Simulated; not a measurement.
# Nb2Sn2O7: structure and electronic properties

This session takes Nb2Sn2O7 and sets out to relax cell and atoms, see whether it has a gap, which orbitals make up the states near it and how charge is shared and get the carriers' masses.

Method: DFT PBE, scalar-relativistic, plane waves, PAW.

## 1. The starting structure

Symmetry: Fd-3m, No. 227, cubic system. The conventional cell has a = 10.761 Å, b = 10.761 Å, c = 10.761 Å, α = 90.00°, β = 90.00°, γ = 90.00°. Nb (site symmetry -3m) has 6 O at 2.02 Å as nearest neighbours. Sn (site symmetry -3m) is surrounded by 2 O at 2.33 Å. Around O (site symmetry 2mm) lie 2 Nb at 2.02 Å. Around O (site symmetry -43m) lie 4 Sn at 2.33 Å.

As a file:

```
Nb Sn O
1.0
     0.00000    5.38030    5.38030
     5.38030    0.00000    5.38030
     5.38030    5.38030    0.00000
Nb Sn O
4 4 14
Direct
  0.12500 0.12500 0.12500
  0.62500 0.12500 0.12500
  0.12500 0.12500 0.62500
  0.12500 0.62500 0.12500
  0.62500 0.62500 0.12500
  0.62500 0.62500 0.62500
  0.12500 0.62500 0.62500
  0.62500 0.12500 0.62500
  0.06100 0.43900 0.06100
  0.06100 0.06100 0.43900
  0.81100 0.18900 0.81100
  0.06100 0.43900 0.43900
  0.18900 0.81100 0.18900
  0.43900 0.06100 0.06100
  0.18900 0.18900 0.81100
  0.18900 0.81100 0.81100
  0.75000 0.75000 0.75000
  0.81100 0.18900 0.18900
  0.43900 0.43900 0.06100
  0.81100 0.81100 0.18900
  0.50000 0.50000 0.50000
  0.43900 0.06100 0.43900
```

Source of the structure: the Materials Project (structure only).

## 2. A first look at the start

Contents of input.yaml:

```yaml
crystal:
  lattice:
    - [0.0, 5.380295, 5.380295]
    - [5.380295, 0.0, 5.380295]
    - [5.380295, 5.380295, 0.0]
  atoms:
    - { symbol: Nb, position: [0.125, 0.125, 0.125] }
    - { symbol: Nb, position: [0.625, 0.125, 0.125] }
    - { symbol: Nb, position: [0.125, 0.125, 0.625] }
    - { symbol: Nb, position: [0.125, 0.625, 0.125] }
    - { symbol: Sn, position: [0.625, 0.625, 0.125] }
    - { symbol: Sn, position: [0.625, 0.625, 0.625] }
    - { symbol: Sn, position: [0.125, 0.625, 0.625] }
    - { symbol: Sn, position: [0.625, 0.125, 0.625] }
    - { symbol: O, position: [0.061003, 0.438997, 0.061003] }
    - { symbol: O, position: [0.061003, 0.061003, 0.438997] }
    - { symbol: O, position: [0.811003, 0.188997, 0.811003] }
    - { symbol: O, position: [0.061003, 0.438997, 0.438997] }
    - { symbol: O, position: [0.188997, 0.811003, 0.188997] }
    - { symbol: O, position: [0.438997, 0.061003, 0.061003] }
    - { symbol: O, position: [0.188997, 0.188997, 0.811003] }
    - { symbol: O, position: [0.188997, 0.811003, 0.811003] }
    - { symbol: O, position: [0.75, 0.75, 0.75] }
    - { symbol: O, position: [0.811003, 0.188997, 0.188997] }
    - { symbol: O, position: [0.438997, 0.438997, 0.061003] }
    - { symbol: O, position: [0.811003, 0.811003, 0.188997] }
    - { symbol: O, position: [0.5, 0.5, 0.5] }
    - { symbol: O, position: [0.438997, 0.061003, 0.438997] }
basis:
  ecutwfc: 420
kpoints:
  mp_grid: { grid: [4, 4, 4] }
hamiltonian:
  xc: pbe
scf:
  occupations: { method: gaussian, width: 0.1 }
output:
  forces: true
  stress: true
  eigenvalues: true
```

On the command line:

```bash
$ dft run input.yaml --threads 8 --pin off --max-ram 22528MiB --backend cpu --events-out ev --progress --plain --runs-dir out
```

The log of the run, cut to the lines that bear on the results:

```text
Warning: RAYON_NUM_THREADS=8 ignored (pool sized by the plan → 8); use --threads N
[...]
Pseudopotentials: kind: paw
Pseudopotential: Nb, paw, valence charge 13, recommended cutoff 420 eV (normal), Nb.paw
Pseudopotential: Sn, paw, valence charge 14, recommended cutoff 420 eV (normal), Sn.paw
Pseudopotential: O, paw, valence charge 6, recommended cutoff 420 eV (normal), O.paw
Functional definition: PBE
[...]
Crystal: 22 atoms, lattice volume = 311.493 Å³
Basis set: ecut = 420 eV, 6081 PW (Γ), exchange–correlation on 108×108×108 points (8 copies of the dense FFT grid, shifted against one another)
Bands: 118, of which v1, the nominal top of the filled ones, is band 96 counted from 1 (95 counted from 0)
[...]
E sigma→0 (E₀):  -50261.270537 eV
Fermi energy:    10.256255 eV
[...]
--- Forces (eV/Å), atoms counted from 1 ---
  atom   1  Nb     0.00000000    -0.00000000    -0.00000000
  atom   2  Nb     0.00000000    -0.00000000     0.00000000
  atom   3  Nb     0.00000000    -0.00000000    -0.00000000
  atom   4  Nb     0.00000000    -0.00000000    -0.00000000
  atom   5  Sn     0.00000000    -0.00000000    -0.00000000
  atom   6  Sn     0.00000000    -0.00000000     0.00000000
  atom   7  Sn     0.00000000    -0.00000000     0.00000000
  atom   8  Sn     0.00000000    -0.00000000    -0.00000000
[...]
--- Stress (GPa, compression-positive) ---
       -3.336265      -0.000000       0.000000
       -0.000000      -3.336265       0.000000
        0.000000       0.000000      -3.336265
  P = ⅓ Tr σ = -3.3363 GPa (-33.363 kbar)
--- Band table (eV; the first three rows and the last of 8) ---
[...]
```

It took 4.9 s on 8 threads of Intel Xeon Platinum 8259CL at 2.50GHz (Skylake/Cascade Lake), shared host; peak memory 1.7 GiB.

Read-out: pressure -3.3 GPa, largest force 0.27 eV/Å, gap on this mesh 0.91 eV. The gap decides the next run's mesh: 6×6×6 points and a smearing of 0.02 eV.

## 3. Full relaxation

input.yaml: that of step 2 with these lines changed.

```diff
@@ -31,3 +31,3 @@
 kpoints:
-  mp_grid: { grid: [4, 4, 4] }
+  mp_grid: { grid: [6, 6, 6] }
 hamiltonian:
@@ -35,3 +35,3 @@
 scf:
-  occupations: { method: gaussian, width: 0.1 }
+  occupations: { method: gaussian, width: 0.02 }
 output:
@@ -40 +40,6 @@
   eigenvalues: true
+relax:
+  adjacent_minimum: "off"
+  f_tol: 0.005
+  max_steps: 80
+  cell: { stress_tol: 0.05 }
```

On the command line:

```bash
$ dft run input.yaml --threads 8 --pin off --max-ram 22528MiB --backend cpu --events-out ev --progress --plain --runs-dir out
```

The log of the run:

```text
Warning: RAYON_NUM_THREADS=8 ignored (pool sized by the plan → 8); use --threads N
Engine: dft, x86_64-unknown-linux-gnu
Pseudopotentials: kind: paw
Pseudopotential: Nb, paw, valence charge 13, recommended cutoff 420 eV (normal), Nb.paw
Pseudopotential: Sn, paw, valence charge 14, recommended cutoff 420 eV (normal), Sn.paw
Pseudopotential: O, paw, valence charge 6, recommended cutoff 420 eV (normal), O.paw
Functional definition: PBE
  parameter kappa = 0.804
  parameter beta = 0.06672455060314922
  exchange = pbe_x(kappa = kappa, mu = beta*pi^2/3)
  correlation = pbe_c(beta = beta)
Crystal: 22 atoms, lattice volume = 311.493 Å³
Basis set: ecut = 420 eV, 6081 PW (Γ), exchange–correlation on 108×108×108 points (8 copies of the dense FFT grid, shifted against one another)
Bands: 118, of which v1, the nominal top of the filled ones, is band 96 counted from 1 (95 counted from 0)
Symmetry: 48 space group operations
Space group: Fd-3m (ITA 227), of the structure as read, at distance tolerance 6.8e-5 Å
k-points: 16 of 216
Non-local potential: Nb, projectors of the file, l = 0: 3, l = 1: 2, l = 2: 2, l = 3: 1
Non-local potential: Sn, projectors of the file, l = 0: 2, l = 1: 2, l = 2: 2, l = 3: 2
Non-local potential: O, projectors of the file, l = 0: 2, l = 1: 2, l = 2: 1
PAW form: soft (Blöchl's): semilocal exchange-correlation on the pseudo side does not see the compensation charge
PAW one-centre angular grid: Nb, 590 points (default); XC on 64 Gauss nodes
PAW one-centre angular grid: Sn, 590 points (default); XC on 64 Gauss nodes
PAW one-centre angular grid: O, 110 points (default); XC on 64 Gauss nodes
Initial density: superposition of atomic densities (neutral atoms: chi_scale 0, normalization atom), corrected by the library's trained network
Initial wavefunctions: pseudopotential atomic-orbital guess
Functional: x = pbe(κ = 0.804, μ = 0.2195149727645171), c = pbe(β = 0.06672455060314922)
SCF iter   1: F=—  HF=-50261.307934 eV  |F-HF|=—  |Δ(HF+E_count)|=         —  Δρ=5.42e-3  dr2=1.78e-1  ethr=1.77e-3  ⟨swp⟩=6.1  Hψ=6992  notcnv=0  defer=5
preconditioner: auto → Resta (q_TF=auto, 2.517 Å⁻¹)  ε∞=4.8  [insulator: Δε(μ)=1.159 eV  Ē_g=13.644 eV  σ=0.020 eV  W_gap=1.00  n_scr=64 (ndim 8)  ℏωp=26.6 eV  f_vac=0.037  D(μ)=0.00/eV (n_scr^D=0)  ε∞_Penn≈4.8]
SCF iter   2: F=—  HF=-50261.278307 eV  |F-HF|=—  |Δ(HF+E_count)|=   2.96e-2  Δρ=3.55e-3  dr2=3.01e-2  ethr=9.29e-5  ⟨swp⟩=2.0  Hψ=3066  notcnv=0  defer=230
SCF iter   3: F=—  HF=-50261.273126 eV  |F-HF|=—  |Δ(HF+E_count)|=   5.18e-3  Δρ=1.31e-3  dr2=1.11e-2  ethr=1.57e-5  ⟨swp⟩=2.0  Hψ=2497  notcnv=0  defer=230
SCF iter   4: F=—  HF=-50261.271015 eV  |F-HF|=—  |Δ(HF+E_count)|=   2.11e-3  Δρ=5.22e-4  dr2=1.24e-3  ethr=5.80e-6  ⟨swp⟩=2.0  Hψ=2162  notcnv=0  defer=230
SCF iter   5: F=—  HF=-50261.271016 eV  |F-HF|=—  |Δ(HF+E_count)|=   1.05e-6  Δρ=3.89e-4  dr2=4.89e-4  ethr=6.44e-7  ⟨swp⟩=2.1  Hψ=2483  notcnv=0  defer=230
SCF iter   6: F=—  HF=-50261.270940 eV  |F-HF|=—  |Δ(HF+E_count)|=   7.59e-5  Δρ=1.02e-4  dr2=2.09e-5  ethr=2.55e-7  ⟨swp⟩=2.0  Hψ=2390  notcnv=0  defer=230
SCF iter   7: F=—  HF=-50261.270815 eV  |F-HF|=—  |Δ(HF+E_count)|=   1.25e-4  Δρ=2.38e-5  dr2=2.20e-6  ethr=1.09e-8  ⟨swp⟩=2.0  Hψ=2552  notcnv=0  defer=230
SCF iter   8: F=—  HF=-50261.270817 eV  |F-HF|=—  |Δ(HF+E_count)|=   1.83e-6  Δρ=5.87e-6  dr2=1.22e-7  ethr=1.14e-9  ⟨swp⟩=2.0  Hψ=2426  notcnv=0  defer=230
SCF iter   9: F=-50261.270817 eV  HF=-50261.270817 eV  |F-HF|=2.74e-9  |Δ(HF+E_count)|=   1.91e-7  Δρ=1.74e-6  dr2=1.39e-8  ethr=5.21e-11  ⟨swp⟩=9.7  Hψ=8008  notcnv=0
SCF 1 converged in 9 iterations: F = -50261.270817 eV  dr2 = 1.39e-8
relax step   1: F+E_penalty+E_count = -50261.27081683 eV  Δ(F+E_penalty+E_count) = +0.000e0 eV  max|allowed force component| = 2.665e-1 eV/Å  Δτ_max = 0.0000 Å  P = -3.339 GPa  Ω = 311.493 Å³  (9 SCF iters, dr2 threshold 1.00e-7 eV, accepted)
[... from here on, the SCF cycles and remarks between the steps are left out ...]
relax step   2: F+E_penalty+E_count = -50261.36362250 eV  Δ(F+E_penalty+E_count) = -9.281e-2 eV  max|allowed force component| = 1.835e-3 eV/Å  Δτ_max = 0.0102 Å  P = +0.854 GPa  Ω = 304.876 Å³  energy of the carried Pulay correction = +2.337e-2 eV  (7 SCF iters, dr2 threshold 2.20e-6 eV, accepted)
relax step   3: F+E_penalty+E_count = -50261.36094472 eV  Δ(F+E_penalty+E_count) = +2.678e-3 eV  max|allowed force component| = 1.225e-2 eV/Å  Δτ_max = 0.0055 Å  P = -0.063 GPa  Ω = 306.884 Å³  energy of the carried Pulay correction = +1.622e-2 eV  (6 SCF iters, dr2 threshold 1.82e-6 eV, accepted)
relax step   4: F+E_penalty+E_count = -50261.36198211 eV  Δ(F+E_penalty+E_count) = -1.037e-3 eV  max|allowed force component| = 4.499e-4 eV/Å  Δτ_max = 0.0016 Å  P = +0.002 GPa  Ω = 306.640 Å³  energy of the carried Pulay correction = +1.709e-2 eV  (6 SCF iters, dr2 threshold 1.01e-8 eV, accepted)
relax step   5: F+E_penalty+E_count = -50261.34619207 eV  Δ(F+E_penalty+E_count) = +1.579e-2 eV  max|allowed force component| = 3.855e-4 eV/Å  Δτ_max = 0.0000 Å  P = -0.088 GPa  Ω = 306.640 Å³  stress off target by 8.85e-2 GPa  SCF on the basis re-selected at this cell (its energy is not comparable with the rows above)  (7 SCF iters)
relax step   6: F+E_penalty+E_count = -50261.34691915 eV  Δ(F+E_penalty+E_count) = -7.271e-4 eV  max|allowed force component| = 5.302e-6 eV/Å  Δτ_max = 0.0005 Å  P = -0.001 GPa  Ω = 306.450 Å³  energy of the carried Pulay correction = +6.728e-4 eV  (6 SCF iters, dr2 threshold 1.96e-8 eV, accepted)
relax step   7: F+E_penalty+E_count = -50261.34655860 eV  Δ(F+E_penalty+E_count) = +3.606e-4 eV  max|allowed force component| = 5.902e-6 eV/Å  Δτ_max = 0.0000 Å  P = -0.003 GPa  Ω = 306.450 Å³  stress off target by 3.24e-3 GPa  SCF on the basis re-selected at this cell (its energy is not comparable with the rows above)  (5 SCF iters)
basis re-selected at this cell: Δ(F+E_penalty+E_count) = +3.606e-4 eV, ΔP = -0.002 GPa vs the last step (what re-selecting the basis moved, of the pressure what is left beyond the Pulay correction that the steps carried, after the strain that the cell walked since its last selection, with what the two solves' SCF thresholds leave and, on support functions, any second-order correction that the steps lacked; it is no measure of the basis error at this ecutwfc). This SCF's stress stands 3.24e-3 GPa from its target on what of the cell is left free (relax.cell.stress_tol is 5.00e-2 GPa) and its largest allowed force component is 5.90e-6 eV/Å (relax.f_tol is 5.00e-3 eV/Å): within both
SCF converged after 5 iterations
Free energy (F): -50261.346559 eV
Harris-Foulkes:  -50261.346559 eV  (|F-HF|=2.18e-11)
Internal energy: -50261.346559 eV  (E = F + TS)
E sigma→0 (E₀):  -50261.346559 eV
Fermi energy:    10.538848 eV
--- Per-component energies (eV) ---
  E_band       = -1034.905534
  E_kinetic    = 4753.042212
  E_local      = -11900.624859  (includes V_loc(G=0)·N_el)
  E_nonlocal   = 994.111593
  E_hartree    = 4989.131010
  E_xc         = -3269.163763
  E_vxc        = -2555.586736  (∫ρ·V_xc dr)
  E_paw        = -31020.644834  (= ΣΔE_a)
  E_vpaw       = -2304.143382  (= ΣTr[D̂ρ^β])
  E_aug_tail   = 0.033962  (compensation charges beyond the density's cutoff)
  E_ewald      = -14807.231881
  E_smearing   = -0.000000  (= −TS)
  E_closure    = 0.000000  (closes the sum)
  Σ components = -50261.346559   (vs F -50261.346559, Δ=0.00e0)
--- Forces (eV/Å), atoms counted from 1 ---
  atom   1  Nb    -0.00000000    -0.00000000     0.00000000
  atom   2  Nb     0.00000000    -0.00000000    -0.00000000
  atom   3  Nb     0.00000000    -0.00000000     0.00000000
  atom   4  Nb     0.00000000    -0.00000000    -0.00000000
  atom   5  Sn    -0.00000000     0.00000000    -0.00000000
  atom   6  Sn     0.00000000     0.00000000     0.00000000
  atom   7  Sn    -0.00000000     0.00000000    -0.00000000
  atom   8  Sn    -0.00000000     0.00000000     0.00000000
  atom   9  O     -0.00000000    -0.00000590    -0.00000000
  atom  10  O      0.00000000    -0.00000000    -0.00000590
  atom  11  O      0.00000000    -0.00000590     0.00000000
  atom  12  O      0.00000590    -0.00000000    -0.00000000
  atom  13  O      0.00000000     0.00000590     0.00000000
  atom  14  O     -0.00000590    -0.00000000     0.00000000
  atom  15  O     -0.00000000     0.00000000     0.00000590
  atom  16  O     -0.00000590     0.00000000     0.00000000
  atom  17  O     -0.00000000     0.00000000    -0.00000000
  atom  18  O      0.00000590     0.00000000    -0.00000000
  atom  19  O     -0.00000000    -0.00000000     0.00000590
  atom  20  O      0.00000000     0.00000000    -0.00000590
  atom  21  O     -0.00000000    -0.00000000     0.00000000
  atom  22  O     -0.00000000     0.00000590    -0.00000000
  max |Σ_I F_I| component: 2.80e-17 eV/Å
--- Stress (GPa, compression-positive) ---
       -0.003239      -0.000000      -0.000000
       -0.000000      -0.003239      -0.000000
       -0.000000      -0.000000      -0.003239
  P = ⅓ Tr σ = -0.0032 GPa (-0.032 kbar)
--- Band table (eV; the first three rows and the last of 16) ---
  k-point 0: bands = ["-46.4551", "-46.4459", "-46.4459", "-46.4459", "-22.7189", "-22.6762", "-22.6762", "-22.6762", "-22.6608", "-22.6608", "-22.5175", "-22.5175", "-22.5175", "-22.4828", "-22.4828", "-22.4828", "-11.1695", "-11.0220", "-11.0220", "-11.0183", "-11.0183", "-11.0183", "-10.9869", "-10.9869", "-10.9869", "-10.9160", "-10.9160", "-10.9160", "-10.9047", "-10.9047", "-10.8604", "-10.8604", "-10.8604", "-10.8524", "-10.8524", "-10.8524", "-9.0893", "-8.6511", "-8.6511", "-8.6511", "-8.4761", "-8.4761", "-7.6220", "-7.6220", "-7.6093", "-7.6093", "-7.6093", "-7.5858", "-7.2445", "-6.8702", "2.4749", "2.4749", "2.4749", "2.8257", "3.2656", "3.2656", "3.2656", "3.5172", "3.5172", "3.5172", "5.1217", "5.1217", "5.1217", "5.4872", "5.4872", "5.4872", "5.6449", "5.9575", "5.9575", "5.9575", "6.1277", "6.1277", "6.3860", "6.3860", "6.4225", "6.4875", "6.4875", "6.4875", "6.6196", "6.6196", "6.6196", "6.7154", "6.7154", "6.7154", "6.8318", "6.8318", "6.8318", "6.9623", "6.9623", "6.9623", "7.4769", "7.4769", "7.4769", "9.8359", "9.8359", "9.8359", "11.0290", "11.0290", "11.3354", "11.3354", "11.3354", "11.6630", "11.6630", "11.6630", "12.6074", "12.8912", "13.4084", "13.4084", "13.5277", "13.5277", "13.5277", "13.6252", "13.6252", "13.6252", "14.9522", "14.9522", "15.0658", "15.0658"]
[... 3 lines left out ...]
--- Relaxed structure (5 steps of the walk, 5 accepted, 2 SCFs on fresh bases) ---
  F+E_penalty+E_count = -50261.34655860 eV   max|allowed force component| = 5.902e-6 eV/Å   (the final SCF, on the basis selected at the relaxed cell)
  cell:  # Å, volume = 306.4503 Å³
    - [-1.90598760282976e-33, 5.351103507307317, 5.351103507307317]
    - [5.351103507307317, -1.684657376601351e-33, 5.351103507307317]
    - [5.351103507307317, 5.351103507307317, 6.576214529955869e-34]
  atoms:
    - { symbol: Nb, position: [0.125, 0.125, 0.125] }
    - { symbol: Nb, position: [0.625, 0.125, 0.125] }
    - { symbol: Nb, position: [0.125, 0.125, 0.625] }
    - { symbol: Nb, position: [0.125, 0.625, 0.125] }
    - { symbol: Sn, position: [0.6250000000000001, 0.6250000000000001, 0.12499999999999989] }
    - { symbol: Sn, position: [0.6250000000000001, 0.6250000000000001, 0.6250000000000001] }
    - { symbol: Sn, position: [0.12499999999999989, 0.6250000000000001, 0.625] }
    - { symbol: Sn, position: [0.6250000000000001, 0.12499999999999989, 0.625] }
    - { symbol: O, position: [0.06227412093971313, 0.437725879060287, 0.06227412093971313] }
    - { symbol: O, position: [0.062274120939713136, 0.062274120939713136, 0.437725879060287] }
    - { symbol: O, position: [0.8122741209397132, 0.18772587906028682, 0.8122741209397133] }
    - { symbol: O, position: [0.062274120939713073, 0.43772587906028704, 0.4377258790602871] }
    - { symbol: O, position: [0.18772587906028693, 0.8122741209397131, 0.18772587906028693] }
    - { symbol: O, position: [0.437725879060287, 0.06227412093971313, 0.06227412093971313] }
    - { symbol: O, position: [0.18772587906028693, 0.18772587906028693, 0.8122741209397131] }
    - { symbol: O, position: [0.18772587906028682, 0.8122741209397132, 0.8122741209397133] }
    - { symbol: O, position: [0.75, 0.75, 0.75] }
    - { symbol: O, position: [0.8122741209397131, 0.18772587906028693, 0.18772587906028693] }
    - { symbol: O, position: [0.43772587906028704, 0.43772587906028704, 0.062274120939713073] }
    - { symbol: O, position: [0.8122741209397132, 0.8122741209397132, 0.18772587906028682] }
    - { symbol: O, position: [0.5, 0.5, 0.5] }
    - { symbol: O, position: [0.43772587906028704, 0.062274120939713073, 0.4377258790602871] }
```

Wall time 67 s (8 threads of Intel Xeon Platinum 8259CL at 2.50GHz (Skylake/Cascade Lake), shared host); peak memory 2 GiB.

Relaxation path:

| step | E - E(step 1) (eV/cell) | largest force component (eV/Å) | pressure (GPa) | volume (Å³) |
| --- | --- | --- | --- | --- |
| 1 | 0.0000 | 0.2665 | -3.34 | 311.49 |
| 2 | -0.0928 | 0.0018 | 0.85 | 304.88 |
| 3 | -0.0901 | 0.0123 | -0.06 | 306.88 |
| 4 | -0.0912 | 0.0004 | 0.00 | 306.64 |
| 5 | -0.0754 | 0.0004 | -0.09 | 306.64 |
| 6 | -0.0761 | 0.0000 | 0.00 | 306.45 |
| 7 | -0.0757 | 0.0000 | 0.00 | 306.45 |

Step 1 is the start. Steps 5, 7 each repeat the geometry before them on a plane-wave basis chosen anew, so the energy can jump there without any move.

|  | before | after | change |
| --- | --- | --- | --- |
| a (Å) | 7.609 | 7.568 | -0.5 % |
| b (Å) | 7.609 | 7.568 | -0.5 % |
| c (Å) | 7.609 | 7.568 | -0.5 % |
| volume (Å³/atom) | 14.16 | 13.93 | -1.6 % |
| shortest distance (Å) | 2.023 | 2.007 | -0.8 % |
| space group (0.01 Å) | Fd-3m | Fd-3m | same |

Forces and stress were held to the start's 48 operations: a distortion of lower symmetry was not tested.

(Continued in part 2 of 3.)
